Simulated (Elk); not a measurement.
A run of Elk 11.2.3 (patched build):

Contents of elk.in:

```
tasks
  0
  21

xctype
  22

rgkmax
  8.0

gmaxvr
  14.0

lmaxapw
  10

lmaxo
  10

nrmtscf
  1.5

nempty
  8

epspot
  1e-06

epsengy
  1e-05

maxscl
  120

stype
  3

swidth
  0.001837466

tforce
  .true.

plot1d
  8 80
  0.0 0.0 0.0
  0.5 0.0 0.0
  0.3333333333 0.3333333333 0.0
  0.0 0.0 0.0
  0.0 0.0 0.5
  0.5 0.0 0.5
  0.3333333333 0.3333333333 0.5
  0.0 0.0 0.5

sppath
  './'

avec
  7.93326985593 0.00000000000 0.00000000000
  -3.96663492787 6.87041323018 0.00000000000
  0.00000000000 0.00000000000 6.24903516604

atoms
  2
  'Sn.in'
  1
  0.3333333333 0.6666666667 0.5000000000   0.000 0.000 0.000
  'Al.in'
  1
  0.0000000000 0.0000000000 0.0000000000   0.000 0.000 0.000

ngridk
  7 7 8
```

The input Sn.in:

```
 'Sn'                                       : spsymb
 'tin'                                      : spname
  -50.0000                                  : spzn
   216395.0922                              : spmass
  0.282843E-06    2.6000    49.2770    600    : rminsp, rmt, rmaxsp, nrmt
  17                                        : nstsp
   1   0   1   2.00000  T                   : nsp, lsp, ksp, occsp, spcore
   2   0   1   2.00000  T
   2   1   1   2.00000  T
   2   1   2   4.00000  T
   3   0   1   2.00000  T
   3   1   1   2.00000  T
   3   1   2   4.00000  T
   3   2   2   4.00000  T
   3   2   3   6.00000  T
   4   0   1   2.00000  T
   4   1   1   2.00000  F
   4   1   2   4.00000  F
   4   2   2   4.00000  F
   4   2   3   6.00000  F
   5   0   1   2.00000  F
   5   1   1   1.00000  F
   5   1   2   1.00000  F
   1                                        : apword
    0.1500   0  F                           : apwe0, apwdm, apwve
   0                                        : nlx
   5                                        : nlorb
   0   2                                    : lorbl, lorbord
    0.1500   0  F                           : lorbe0, lorbdm, lorbve
    0.1500   1  F
   1   2                                    : lorbl, lorbord
    0.1500   0  F                           : lorbe0, lorbdm, lorbve
    0.1500   1  F
   2   2                                    : lorbl, lorbord
    0.1500   0  F                           : lorbe0, lorbdm, lorbve
    0.1500   1  F
   1   2                                    : lorbl, lorbord
    0.1500   0  F                           : lorbe0, lorbdm, lorbve
   -3.1993   0  T
   2   2                                    : lorbl, lorbord
    0.1500   0  F                           : lorbe0, lorbdm, lorbve
   -0.9327   0  T
```

Al.in

```
 'Al'                                       : spsymb
 'aluminium'                                : spname
  -13.0000                                  : spzn
   49184.33496                              : spmass
  0.554700E-06    2.2000    55.3437    400    : rminsp, rmt, rmaxsp, nrmt
   6                                        : nstsp
   1   0   1   2.00000  T                   : nsp, lsp, ksp, occsp, spcore
   2   0   1   2.00000  T
   2   1   1   2.00000  F
   2   1   2   4.00000  F
   3   0   1   2.00000  F
   3   1   1   1.00000  F
   1                                        : apword
    0.1500   0  F                           : apwe0, apwdm, apwve
   0                                        : nlx
  4    : nlorb
   0   2                                    : lorbl, lorbord
    0.1500   0  F                           : lorbe0, lorbdm, lorbve
    0.1500   1  F
   1   2                                    : lorbl, lorbord
    0.1500   0  F                           : lorbe0, lorbdm, lorbve
    0.1500   1  F
   1   2                                    : lorbl, lorbord
    0.1500   0  F                           : lorbe0, lorbdm, lorbve
   -2.5562   0  T
   2   2
    0.3000   0  F
    0.3000   1  F
```

Potentials or basis: APW+lo.

Run with:

```sh
$ OMP_NUM_THREADS=2 elk
```

Hardware: 2 threads of Arm Neoverse V2 (shared host).

How long does it take, and how much memory?

It took 39 s on 2 threads of Arm Neoverse V2, on a shared host, peak memory 0.14 GiB. Counts: scf iterations 16, k points 60, basis 254.
